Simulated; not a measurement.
A first try at a relaxation of cell and ions of SrSbO₃, space group Pm-3m, using the program's Python interface.

The script, `srsbo3.py`:
```python
"""Variable-cell relaxation of SrSbO3."""

import json

import dft as az
from ase import Atoms
from ase.io import write
import numpy as np

def edges_and_angles(cell):
    cell = np.asarray(cell)
    a, b, c = np.linalg.norm(cell, axis=1)
    cosines = cell[1] @ cell[2] / (b * c), cell[0] @ cell[2] / (a * c), cell[0] @ cell[1] / (a * b)
    return (a, b, c, *np.degrees(np.arccos(cosines)))

atoms = Atoms(
    ["Sr", "Sb", "O", "O", "O"],
    scaled_positions=[
        (0.0, 0.0, 0.0),
        (0.5, 0.5, 0.5),
        (0.5, 0.5, 0.0),
        (0.5, 0.0, 0.5),
        (0.0, 0.5, 0.5),
    ],
    cell=[
        (4.208672, 0.0, 0.0),
        (0.0, 4.208672, 0.0),
        (0.0, 0.0, 4.208672),
    ],
    pbc=True,
)
structure = az.Crystal.from_ase(atoms)

# every cell quantity that the symmetry leaves free
model = structure.calculation()
model = model.functional("LDA")
model = model.pseudopotentials("paw")
model = model.basis(420)
model = model.kpoints(5, 5, 5, center="gamma")
model = model.occupations(az.OccupationsMethod.FERMI_DIRAC, width=0.1)
model = model.relax(max_steps=1, force_tolerance=0.001, cell=True)
result = model.run(threads=1, events_out="events.ndjson")
with open("events.ndjson") as stream:
    events = [json.loads(line) for line in stream]
steps = [e["data"] for e in events if e["event"] == "relax_step"]
report = result.report
for s in steps:
    flag = "" if s["accepted"] else "  (rejected)"
    print("step %2d  E = %.5f eV  largest force component = %.4f eV/A%s" % (s["step"], s["lagrangian_ev"], s["allowed_force_max_ev_ang"], flag))

first, last = steps[0], steps[-1]
symbols = [site.symbol for site in result.lattice.sites]
print(f"energy gained {first['lagrangian_ev'] - last['lagrangian_ev']:.4f} eV in {len(steps) - 1} steps")
for label, vectors in (("before", first["cell_ang"]), ("after", result.lattice.cell_ang)):
    print(label, "a b c (A) {:.4f} {:.4f} {:.4f}  angles {:.2f} {:.2f} {:.2f}".format(*edges_and_angles(vectors)), f" V = {abs(np.linalg.det(vectors)):.3f} A^3")
print("final stress xx yy zz (GPa, compression positive):", np.round(np.diag(report["stress_gpa"]), 3) + 0.0)

print("atom   start x y z (A)              end x y z (A)")
for symbol, a, b in zip(symbols, first["positions_ang"], last["positions_ang"]):
    print(f"{symbol:3s}", " ".join(f"{v:8.4f}" for v in a), "  ", " ".join(f"{v:8.4f}" for v in b))

print("relaxed fractional positions")
for site in result.lattice.sites:
    print(f"  {site.symbol:2s}", " ".join(f"{v % 1:8.5f}" for v in np.round(site.position_frac, 5)))

relaxed = Atoms(symbols, positions=[site.position_ang for site in result.lattice.sites], cell=result.lattice.cell_ang, pbc=True)
write("relaxed.vasp", relaxed, format="vasp")

print("%-22s %14.5f eV" % ("F = E - TS", report["free_energy_ev"]))
print("%-22s %14.5f eV" % ("E", report["internal_energy_ev"]))
print("%-22s %14.5f eV" % ("Harris-Foulkes", report["harris_foulkes_ev"]))
print("%-22s %14.5f eV" % ("Fermi level", report["fermi_energy_ev"]))
```

```console
$ python srsbo3.py
Traceback (most recent call last):
  File "srsbo3.py", line 42, in <module>
    result = model.run(threads=1, events_out="events.ndjson")
  ...
dft.NonConvergedError: variable-cell relaxation did not converge after 1 steps: max|allowed force component| = 2.56e-29 eV/Å (threshold 1.0e-3), largest principal stress residual = 7.28e0 GPa on the free part of the cell (threshold 5.0e-2). Raise `relax.max_steps` over both its present limit and 1, loosen the thresholds, or start from a cell closer to the target (`relax.cell.p_target` or `relax.cell.sigma_target`). Where this run's directory can be resumed (`checkpoint.write`), a resume goes on for up to `relax.max_steps` more
The last result that the run could keep is in <dir> where next_state_free_energy_ev on a file's second line is a number, the run has left its state, where lower_state_in_no_save there is true it has gone on to a lower one that no save has, where lower_state_not_kept there is true it has shown a lower one that it does not keep, where withdrawn there is true it has taken that telling back, where relaxation_convergence_pending there is true the relaxation had not been seen to end on it, where checkpoint_pending there is true a resume need not go on from it, and where ended_on there is non_converged, with further_exchange_loops ahead (goes_on_to, as later_telling there has it, where it stands), the run gives no result, that one neither; one whose goes_on_to is unconverged_end is of a structure not shown to be relaxed.
$ echo $?
1
```
(Library frames cut from the traceback.)

Find the fault and give the corrected script.

The fault: too few steps. Mended:

```diff
--- before
+++ after
@@ -40,3 +40,3 @@
 model = model.occupations(az.OccupationsMethod.FERMI_DIRAC, width=0.1)
-model = model.relax(max_steps=1, force_tolerance=0.001, cell=True)
+model = model.relax(max_steps=30, cell=True)
 result = model.run(threads=1, events_out="events.ndjson")
```

With that change:

Running `python srsbo3.py` prints:
```text
step  1  E = -11448.27148 eV  largest force component = 0.0000 eV/A
step  2  E = -11448.37373 eV  largest force component = 0.0000 eV/A
step  3  E = -11448.37863 eV  largest force component = 0.0000 eV/A
step  4  E = -11448.37922 eV  largest force component = 0.0000 eV/A
step  5  E = -11448.36680 eV  largest force component = 0.0000 eV/A
step  6  E = -11448.36757 eV  largest force component = 0.0000 eV/A
step  7  E = -11448.36632 eV  largest force component = 0.0000 eV/A
energy gained 0.0948 eV in 6 steps
before a b c (A) 4.2087 4.2087 4.2087  angles 90.00 90.00 90.00  V = 74.548 A^3
after a b c (A) 4.1329 4.1329 4.1329  angles 90.00 90.00 90.00  V = 70.592 A^3
final stress xx yy zz (GPa, compression positive): [-0.007 -0.007 -0.007]
atom   start x y z (A)              end x y z (A)
Sr    0.0000   0.0000   0.0000     -0.0000   0.0000   0.0000
Sb    2.1043   2.1043   2.1043      2.0664   2.0664   2.0664
O     2.1043   2.1043   0.0000      2.0664   2.0664   0.0000
O     2.1043   0.0000   2.1043      2.0664   0.0000   2.0664
O     0.0000   2.1043   2.1043      0.0000   2.0664   2.0664
relaxed fractional positions
  Sr  0.00000  0.00000  0.00000
  Sb  0.50000  0.50000  0.50000
  O   0.50000  0.50000  0.00000
  O   0.50000  0.00000  0.50000
  O   0.00000  0.50000  0.50000
F = E - TS               -11448.36632 eV
E                        -11448.32679 eV
Harris-Foulkes           -11448.36632 eV
Fermi level                  11.88645 eV
```

`relaxed.vasp`, as written:
```text
Sr Sb O
 1.0000000000000000
     4.1328675049598687    0.0000000000000000    0.0000000000000000
     0.0000000000000000    4.1328675049598687    0.0000000000000000
     0.0000000000000000    0.0000000000000000    4.1328675049598687
 Sr  Sb  O
   1   1   3
Cartesian
 -0.0000000000000000  0.0000000000000000  0.0000000000000000
  2.0664337524799343  2.0664337524799343  2.0664337524799343
  2.0664337524799343  2.0664337524799343  0.0000000000000000
  2.0664337524799343  0.0000000000000000  2.0664337524799343
  0.0000000000000000  2.0664337524799343  2.0664337524799343
```

Notes:
- Total energies depend on the potentials; only differences at equal settings carry meaning. A total without «per atom» is that of the cell as typed.
- The cell holds an odd number of electrons and is run without spin, so a magnetic state may lie lower.
- Forces vanish by symmetry, so the ions can't move, and the end may be a saddle.
- The mesh is modest for a metal, so energies can be off by several to tens of meV an atom and pressures by half a GPa or more; differences at equal mesh fare better.
- Only differences from the Fermi energy are physical; the zero of the scale is a convention.
- Energies along a relaxation are free energies. Rows at an unchanged volume are solved on a plane-wave basis chosen afresh for that cell, so the energy jumps there and such rows are no steps of the walk.
- This cell is a computed structure, which may not be the phase found in nature.
- Run time: 10 s on 1 thread of Arm Neoverse V1 (shared host), peak memory 0.44 GiB.
